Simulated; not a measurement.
# SnO: response to strain, part 2 of 2

SnO is deformed so: equal xx and yy strain of +1 %. What stress and forces result, by LAPW, PAW and all-electron datasets made for the crystal?

DFT LDA; a database cell (COD). «Crystal datasets» are all-electron PAW datasets made for this crystal. Earlier steps stand in the parts before.

**5. Datasets made for this crystal**

File input.yaml:

```yaml
crystal:
  lattice:
    - [3.84002, 0.0, 0.0]
    - [0.0, 3.84002, 0.0]
    - [0.0, 0.0, 4.836]
  atoms:
    - { symbol: Sn, position: [0.0, 0.5, 0.2385] }
    - { symbol: Sn, position: [0.5, 0.0, 0.7615] }
    - { symbol: O, position: [0.0, 0.0, 0.0] }
    - { symbol: O, position: [0.5, 0.5, 0.0] }
kpoints:
  mp_grid: { grid: [6, 6, 5] }
scf:
  occupations: { method: fermi_dirac, width: 0.02 }
hamiltonian:
  xc: lda
  pseudopotentials: { kind: all_electron, datasets: crystal }
output:
  forces: true
  stress: true
  eigenvalues: true
  efg: { contact_densities: true }
```

The run is started by

```sh
$ dft run input.yaml --threads 1 --pin off --max-ram 4096MiB --backend cpu --events-out ev --progress --plain --runs-dir out
```

The log of the run:

```text
hamiltonian.pseudopotentials.datasets: crystal makes datasets for this crystal and solves the spheres of its atoms anew in each pass: cutoff 340.0 eV, the density's 1360.0 eV; for an error of 0.50 meV an atom under PBE, 2.0 meV for the cell; an energy difference from a run of another recipe may be off by several times the error for the cell, under r2SCAN by more, where some 0.1 meV an atom stays at smaller errors; O in spheres of 1.011 Å, 6 of its electrons in bands; Sn in spheres of 1.222 Å, 14 of its electrons in bands, 8 on its site; only band paths and densities of states list, in semicore columns, the levels of the semicore shells that are solved separately: 4s of Sn, 4p of Sn
Sn: output.efg is read without spin–orbit coupling, which moves field gradients at and beside such atoms by some per cent and up to a factor of two; PAW files take it under magnetization.noncollinear and magnetization.spin_orbit
Engine: dft
Pseudopotentials: kind: all_electron
Pseudopotential: Sn, paw, valence charge 22, recommended cutoff 340 eV (normal), Koelling and Harmon's equation, gaussian nucleus
Pseudopotential: O, paw, valence charge 6, recommended cutoff 340 eV (normal), Koelling and Harmon's equation, gaussian nucleus
Functional definition: SPW92
  exchange = slater_x
  correlation = pw_c
Crystal: 4 atoms, lattice volume = 71.310 Å³
Basis set: ecut = 340 eV, 1019 PW (Γ)
Bands: 24, of which v1, the nominal top of the filled ones, is band 20 counted from 1 (19 counted from 0)
Symmetry: 16 space group operations
Space group: P4/nmm (ITA 129), of the structure as read, at distance tolerance 4.1e-5 Å
k-points: 30 of 180
Non-local potential: Sn, projectors of the file, l = 0: 1, l = 1: 1, l = 2: 2
Non-local potential: O, projectors of the file, l = 0: 1, l = 1: 2
PAW form: soft (Blöchl's): semilocal exchange-correlation on the pseudo side does not see the compensation charge
PAW one-centre angular grid: Sn, 590 points (default); XC on its mesh's 1825 points in the sphere
PAW one-centre angular grid: O, 110 points (default); XC on its mesh's 1949 points in the sphere
Initial density: superposition of atomic densities (neutral atoms: chi_scale 0, normalization atom)
Initial wavefunctions: pseudopotential atomic-orbital guess
Functional: x = slater, c = lda
iter 1 solved again at ethr=3.26e-2 eV; its pass at ethr=1.00e-1 eV (dr2=1.30e1 eV) is discarded
SCF iter   1: F=—  HF=-339965.841569 eV  |F-HF|=—  |Δ(HF+E_count)|=         —  Δρ=1.27e-1  dr2=1.32e1  ethr=3.26e-2  ⟨swp⟩=2.0  Hψ=3320  notcnv=0
preconditioner: auto → Resta (q_TF=auto, 2.478 Å⁻¹)  ε∞=3.4  [insulator: Δε(μ)=1.251 eV  Ē_g=18.084 eV  σ=0.020 eV  W_gap=1.00  n_scr=18 (ndim 8)  ℏωp=27.8 eV  f_vac=0.000  D(μ)=0.00/eV (n_scr^D=0)  ε∞_Penn≈3.4]
iter 2 solved again at ethr=2.43e-3 eV; its pass at ethr=3.26e-2 eV (dr2=9.73e-1 eV) is discarded
SCF iter   2: F=—  HF=-339962.910716 eV  |F-HF|=—  |Δ(HF+E_count)|=    2.93e0  Δρ=5.44e-2  dr2=9.94e-1  ethr=2.43e-3  ⟨swp⟩=2.3  Hψ=3301  notcnv=0  defer=4
SCF iter   3: F=—  HF=-339962.607295 eV  |F-HF|=—  |Δ(HF+E_count)|=   3.03e-1  Δρ=1.85e-2  dr2=2.12e-1  ethr=2.43e-3  ⟨swp⟩=3.3  Hψ=1800  notcnv=0  defer=2
SCF iter   4: F=—  HF=-339962.537017 eV  |F-HF|=—  |Δ(HF+E_count)|=   7.03e-2  Δρ=5.07e-3  dr2=1.19e-2  ethr=5.30e-4  ⟨swp⟩=3.2  Hψ=1811  notcnv=0  defer=1
SCF iter   5: F=—  HF=-339962.539071 eV  |F-HF|=—  |Δ(HF+E_count)|=   2.05e-3  Δρ=1.38e-3  dr2=8.28e-4  ethr=2.98e-5  ⟨swp⟩=3.2  Hψ=1539  notcnv=0  defer=3
SCF iter   6: F=—  HF=-339962.539034 eV  |F-HF|=—  |Δ(HF+E_count)|=   3.64e-5  Δρ=3.77e-4  dr2=1.39e-4  ethr=2.07e-6  ⟨swp⟩=3.1  Hψ=1837  notcnv=0  defer=2
SCF iter   7: F=—  HF=-339962.539034 eV  |F-HF|=—  |Δ(HF+E_count)|=   2.83e-7  Δρ=1.74e-4  dr2=2.61e-5  ethr=3.47e-7  ⟨swp⟩=2.1  Hψ=1333  notcnv=0  defer=2
SCF iter   8: F=—  HF=-339962.539030 eV  |F-HF|=—  |Δ(HF+E_count)|=   4.59e-6  Δρ=2.64e-5  dr2=5.77e-7  ethr=6.52e-8  ⟨swp⟩=3.1  Hψ=1503  notcnv=0  defer=2
SCF iter   9: F=—  HF=-339962.539030 eV  |F-HF|=—  |Δ(HF+E_count)|=   1.36e-7  Δρ=1.75e-5  dr2=2.44e-7  ethr=1.44e-9  ⟨swp⟩=3.1  Hψ=1931  notcnv=0  defer=2
SCF iter  10: F=-339962.539030 eV  HF=-339962.539030 eV  |F-HF|=1.40e-8  |Δ(HF+E_count)|=   3.66e-8  Δρ=4.40e-6  dr2=1.89e-8  ethr=6.11e-10  ⟨swp⟩=2.9  Hψ=1370  notcnv=0  defer=2
SCF 1 converged in 10 iterations: F = -339962.539025 eV  dr2 = 1.89e-8
  Residual-converged pass: ⟨swp⟩=3.6  Hψ=1882  notcnv=0  max |occ|·‖R‖ = 6.5e-6 eV (tolerance 6.7e-6 eV)  dr2=1.67e-8  dr2_onsite=4.47e-9  max |Δocc| = 2.4e-12
SCF converged after 10 iterations
Free energy (F): -339962.539025 eV
Harris-Foulkes:  -339962.539025 eV  (|F-HF|=1.40e-8)
Internal energy: -339962.539003 eV  (E = F + TS)
E sigma→0 (E₀):  -339962.539014 eV
Entropy (-TS):   -0.000022 eV (-0.005 meV/atom)
Past the cutoff: the bands carry plane waves up to 1.75 times it, of which those up to 1.5 times it add -0.000224 eV an atom, each by itself; the spheres take 0.000472 eV an atom off the energy for waves past 1.75 times it
By the cutoff:   a pressure is off by up to 0.009 GPa (1.2 times the spheres' own share and the shells' term, over an atom's volume, and 0.004 GPa: a bound that held against runs at twice the plane waves)
Past the cutoffs: a stress includes 0.0025 GPa for waves and charges beyond them, in addition to the slope of what the spheres take
In the spheres:  the bands' charges fall short by 3.1e-7 e at most (sound up to 1e-3), those of shells solved beside the bands by 1.2e-7 e (sound up to 5e-4)
Fermi energy:    11.544697 eV
--- Per-component energies (eV) ---
  The terms above E_closure are by the made datasets' own strengths, without shells solved beside the bands.
--- Forces (eV/Å), atoms counted from 1 ---
  atom   1  Sn     0.00000000     0.00000000    -0.46815979
  atom   2  Sn     0.00000000     0.00000000     0.46815979
  atom   3  O     -0.00000000     0.00000000    -0.00000000
  atom   4  O      0.00000000     0.00000000     0.00000000
  max |Σ_I F_I| component: 0.00e0 eV/Å
--- Stress (GPa, compression-positive) ---
       -5.165316       0.000000       0.000000
        0.000000      -5.165316       0.000000
        0.000000       0.000000      -3.848719
  P = ⅓ Tr σ = -4.7265 GPa (-47.265 kbar)
  It holds what live shells' own plane waves past their cutoff add
--- PAW observables at the nuclei: V_zz in 10²¹ V/m², potentials from the cell's mean, atoms counted from 1 ---
  atom   1  Sn V_zz =   -16.201218   η = 0.0000   by run symmetry: allowed
            electrostatic potential = -8168.358631 V   contact ρ = 1231384.529909 e/Å³
  atom   2  Sn V_zz =   -16.201218   η = 0.0000   by run symmetry: allowed
            electrostatic potential = -8168.358631 V   contact ρ = 1231384.529909 e/Å³
  atom   3  O  V_zz =    -0.040411   η = 0.0000   by run symmetry: allowed
            electrostatic potential = -622.869141 V   contact ρ = 2127.580678 e/Å³
  atom   4  O  V_zz =    -0.040411   η = 0.0000   by run symmetry: allowed
            electrostatic potential = -622.869141 V   contact ρ = 2127.580678 e/Å³
--- Band table (eV; the first three rows and the last of 30) ---
  k-point 0: bands = ["-10.2039", "-9.8174", "-9.8174", "-9.8099", "-9.7678", "-9.7637", "-9.7118", "-9.7104", "-9.6942", "-9.6942", "-8.1824", "-5.5610", "3.9966", "4.9245", "5.4327", "5.4327", "8.2233", "8.4934", "8.4934", "11.4396", "13.5519", "15.8352", "16.1575"]
  k-point 1: bands = ["-10.1982", "-9.8156", "-9.8088", "-9.8088", "-9.7633", "-9.7584", "-9.7163", "-9.7151", "-9.7039", "-9.7039", "-8.1687", "-5.5613", "3.1711", "5.4731", "5.4731", "6.1366", "8.1978", "8.4879", "8.4879", "11.1212", "13.1581", "15.2458", "15.2458"]
  k-point 2: bands = ["-10.1884", "-9.8253", "-9.7898", "-9.7898", "-9.7532", "-9.7449", "-9.7275", "-9.7264", "-9.7247", "-9.7247", "-8.1465", "-5.5618", "2.5435", "5.5408", "5.5408", "7.8292", "8.1572", "8.4775", "8.4775", "9.9502", "13.0291", "14.5215", "14.5215"]
  k-point 29: bands = ["-10.1194", "-10.1194", "-9.7765", "-9.7765", "-9.7516", "-9.7516", "-9.7222", "-9.7222", "-9.6903", "-9.6903", "-6.4603", "-6.4603", "2.6527", "2.6527", "6.1492", "6.1492", "8.9173", "8.9173", "9.1572", "9.1572", "13.5378", "13.5378", "15.9855"]
```

It took 11 s on 1 thread of Arm Neoverse V2, shared host; peak memory 0.59 GiB.

In short: pressure -4.73 GPa; gap on the k mesh 0.22 eV; largest force 0.468 eV/Å; Vzz Sn1 -16.20 (η = 0.00), O3 -0.04 (η = 0.00) (10²¹ V/m²).

**6. Side by side**

Stress (GPa, compression positive):

| method | xx | yy | zz | yz | xz | xy |
| --- | --- | --- | --- | --- | --- | --- |
| LAPW | -5.16 | -5.16 | -3.85 | 0.00 | 0.00 | 0.00 |
| PAW | -5.14 | -5.14 | -3.85 | 0.00 | 0.00 | 0.00 |
| crystal datasets | -5.17 | -5.17 | -3.85 | 0.00 | 0.00 | 0.00 |

Forces (eV/Å):

| atom | LAPW x | LAPW y | LAPW z | PAW x | PAW y | PAW z | crystal datasets x | crystal datasets y | crystal datasets z |
| --- | --- | --- | --- | --- | --- | --- | --- | --- | --- |
| Sn1 | 0.000 | 0.000 | -0.468 | 0.000 | 0.000 | -0.467 | 0.000 | 0.000 | -0.468 |
| Sn2 | 0.000 | 0.000 | 0.468 | 0.000 | 0.000 | 0.467 | 0.000 | 0.000 | 0.468 |
| O3 | 0.000 | 0.000 | 0.000 | 0.000 | 0.000 | 0.000 | 0.000 | 0.000 | 0.000 |
| O4 | 0.000 | 0.000 | 0.000 | 0.000 | 0.000 | 0.000 | 0.000 | 0.000 | 0.000 |

```
          method  pressure (GPa)  gap on the k mesh (eV)  largest force (eV/Å)  Vzz Sn1 (10²¹ V/m²)  Vzz O3 (10²¹ V/m²)  SCF cycles, all passes
            LAPW           -4.73                    0.22                 0.468                    –                   –                      10
             PAW           -4.71                    0.22                 0.467               -16.31               -0.05                       7
crystal datasets           -4.73                    0.22                 0.468               -16.20               -0.04                      10
```

**7. Summary of results**

The summary covers parts 1 to 2.

| quantity | value |
| --- | --- |
| pressure | LAPW -4.73, PAW -4.71, crystal datasets -4.73 GPa |
| largest shear or deviatoric stress (LAPW) | 0.88 GPa |

**Reading.** The largest part of the stress beyond the pressure is 0.88 GPa in size, in the zz component; the atoms are carried along and not relaxed. No run of the undeformed cell stands beside it, so the pressure holds what the given cell had before the change. PAW: stress within 0.02 GPa of LAPW, forces within 1 meV/Å. Crystal datasets: stress within 0.01 GPa of LAPW, forces within 1 meV/Å.
